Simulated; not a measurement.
# LuB2Os3 (P6/mmm): point defect (antisite) in a supercell

Aim: a point defect (antisite) in a supercell, for LuB2Os3 (P6/mmm), run from a script.

All numbers are computed with an electronic-structure code, driven from Python. Level of theory: DFT LDA, plane waves, PAW.

## Step 1: The system

Symmetry: P6/mmm, No. 191, hexagonal system. The conventional cell has a = 5.455 Å, b = 5.455 Å, c = 3.064 Å, α = 90.00°, β = 90.00°, γ = 120.00°. Lu (site symmetry 6/mmm) is surrounded by 2 Lu at 3.06 Å and 12 Os at 3.13 Å and 6 B at 3.15 Å. Os (site symmetry mmm) has 4 B at 2.20 Å as nearest neighbours.

Input file lub2os3.extxyz:

```xyz
6
Lattice="5.455 0.0 0.0 -2.7275 4.72416858 0.0 0.0 0.0 3.064" Properties=species:S:1:pos:R:3 pbc="T T T"
Lu    0.00000000    0.00000000    0.00000000
B    -0.00000000    3.14944572    0.00000000
B     2.72750000    1.57472286    0.00000000
Os    2.72750000    0.00000000    1.53200000
Os    1.36375000    2.36208429    1.53200000
Os   -1.36375000    2.36208429    1.53200000
```

## Step 2: The script

lub2os3_defect.py reads:

```python
"""An antisite in a supercell of LuB2Os3, against the perfect cell."""

import warnings

import dft as az
import numpy as np

SETTINGS = {
    "mesh": (3, 3, 3),
    "xc": "lda",
    "occupations": "methfessel_paxton",
    "smearing_width": 0.1,
}


def main() -> None:
    warnings.simplefilter("ignore", az.DeckWarning)

    xtal = az.Crystal.from_extxyz("lub2os3.extxyz")
    host = xtal.supercell(1, 1, 2)
    defective = host.substitution("Os", at=[1 / 3, 2 / 3, 0.0], replaces="B")

    def prepare(structure):
        return (
            structure.calculation()
            .kpoints(mesh=SETTINGS["mesh"])
            .functional(SETTINGS["xc"])
            .occupations(SETTINGS["occupations"], width=SETTINGS["smearing_width"])
            .band_table()
        )


    perfect = prepare(host).run(threads=1, pin="off").report
    calculation = prepare(defective).forces()
    done = calculation.run(threads=1, pin="off")
    rep = done.report

    n_host, n_defect = len(perfect["lattice"]["sites"]), len(rep["lattice"]["sites"])
    print(f"perfect cell: {n_host} atoms, F = {perfect['free_energy_ev']:.4f} eV")
    print(f"defect cell:  {n_defect} atoms, F = {rep['free_energy_ev']:.4f} eV")
    # chemical potentials are still to be added to this difference
    print(f"difference {rep['free_energy_ev'] - perfect['free_energy_ev']:.4f} eV (no chemical potentials)")

    pull = np.linalg.norm(rep["forces_ev_ang"], axis=1)
    for atom in np.argsort(-pull)[:5]:
        print(f"force on {done.lattice.sites[atom].symbol}{atom}: {pull[atom]:.3f} eV/A")

    for site in done.lattice.sites:
        print(f"{site.symbol:2s}", " ".join(f"{v:8.4f}" for v in site.position_ang))


if __name__ == "__main__":
    main()
```

## Step 3: What the engine is handed

The package turns the script's settings into the engine's input (first run):

```yaml
crystal:
  lattice:
    - [5.455, 0.0, 0.0]
    - [-2.7275, 4.72416858, 0.0]
    - [0.0, 0.0, 3.064]
  atoms:
    - { symbol: Lu, position: [0.0, 0.0, 0.0] }
    - { symbol: B, position: [0.33333333333333337, 0.6666666666666667, 0.0] }
    - { symbol: B, position: [0.6666666666666666, 0.33333333333333337, 0.0] }
    - { symbol: Os, position: [0.5, 0.0, 0.5] }
    - { symbol: Os, position: [0.5, 0.5, 0.5] }
    - { symbol: Os, position: [0.0, 0.5, 0.5] }
  supercell: [1, 1, 2]
kpoints:
  mp_grid:
    grid: [3, 3, 3]
hamiltonian:
  xc: lda
scf:
  occupations:
    method: methfessel_paxton
    width: 0.1
output:
  eigenvalues: true
```

## Step 4: Running it

Run with:

```
> python lub2os3_defect.py
```

Standard output:

```text
perfect cell: 12 atoms, F = -96299.4230 eV
defect cell:  12 atoms, F = -107258.9231 eV
difference -10959.5001 eV (no chemical potentials)
force on Os4: 7.809 eV/A
force on Os11: 7.809 eV/A
force on Os10: 7.809 eV/A
force on Os3: 7.809 eV/A
force on Os5: 7.809 eV/A
Lu   0.0000   0.0000   0.0000
Os   0.0000   3.1494   0.0000
B    2.7275   1.5747   0.0000
Os   2.7275   0.0000   1.5320
Os   1.3638   2.3621   1.5320
Os  -1.3638   2.3621   1.5320
Lu   0.0000   0.0000   3.0640
B    0.0000   3.1494   3.0640
B    2.7275   1.5747   3.0640
Os   2.7275   0.0000   4.5960
Os   1.3638   2.3621   4.5960
Os  -1.3638   2.3621   4.5960
```

Wall time 42 s (1 thread of Intel Xeon at 2.50GHz (Skylake/Cascade Lake), shared host); peak memory 0.54 GiB.

## Step 5: Inputs of later runs

The engine's inputs for the other runs:

Run 2, against run 1:

```diff
@@ -13,0 +14,2 @@
+  defects:
+    - { substitution: { at: 1, symbol: Os } }
@@ -23,0 +26 @@
+  forces: true
```

## Step 6: What the script built

Run 2 starts from these 12 atoms:

```xyz
12
Lattice="5.455 0.000 0.000 -2.728 4.724 0.000 0.000 0.000 6.128" Properties=species:S:1:pos:R:3 pbc="T T T"
Lu    0.000    0.000    0.000
Os    0.000    3.149    0.000
B     2.728    1.575    0.000
Os    2.728    0.000    1.532
Os    1.364    2.362    1.532
Os   -1.364    2.362    1.532
Lu    0.000    0.000    3.064
B     0.000    3.149    3.064
B     2.728    1.575    3.064
Os    2.728    0.000    4.596
Os    1.364    2.362    4.596
Os   -1.364    2.362    4.596
```

## Step 7: Run by run

One row for each of the 2 runs:

```csv
run,system,space group,energy (eV/atom),SCF cycles,CPU time (s)
1,LuB2Os3 (12 atoms),P6/mmm,-8024.9519,9,11
2,Lu2B3Os7 (12 atoms),P-6m2,-8938.2436,10,18
```

Energies are free energies F = E - TS of the smeared occupations. Totals carry meaning only in balanced differences at one level of theory.

## Step 8: Summary of results

| quantity | value |
| --- | --- |
| runs compared | 2 |
| force on Os4 (as printed) | 7.809 eV/A |
| force on Os11 (as printed) | 7.809 eV/A |
| force on Os10 (as printed) | 7.809 eV/A |
| force on Os3 (as printed) | 7.809 eV/A |
| force on Os5 (as printed) | 7.809 eV/A |

A formation energy would need chemical potentials for the atoms added or removed, which the two totals don't give. The cell is small, so the defect feels its images. What to keep in mind:
- A total without «per atom» is that of the cell as typed.
- For a metal this k-point mesh is coarse: on a finer one energies can move by several to tens of meV an atom and pressures by half a GPa or more, differences at one mesh by less.
- The atoms stand at ideal sites; relaxing them can change energy and levels by an eV or more.
- The difference holds no chemical potentials.
- Spin-orbit coupling, which matters for elements this heavy, is left out.
- The supercell is small, so the defect meets its images and the energies aren't those of an isolated defect; a partly filled defect level may also lower its energy by spin or distortion. For a charged cell the difference holds no correction, alignment or term for the electrons' reservoir.
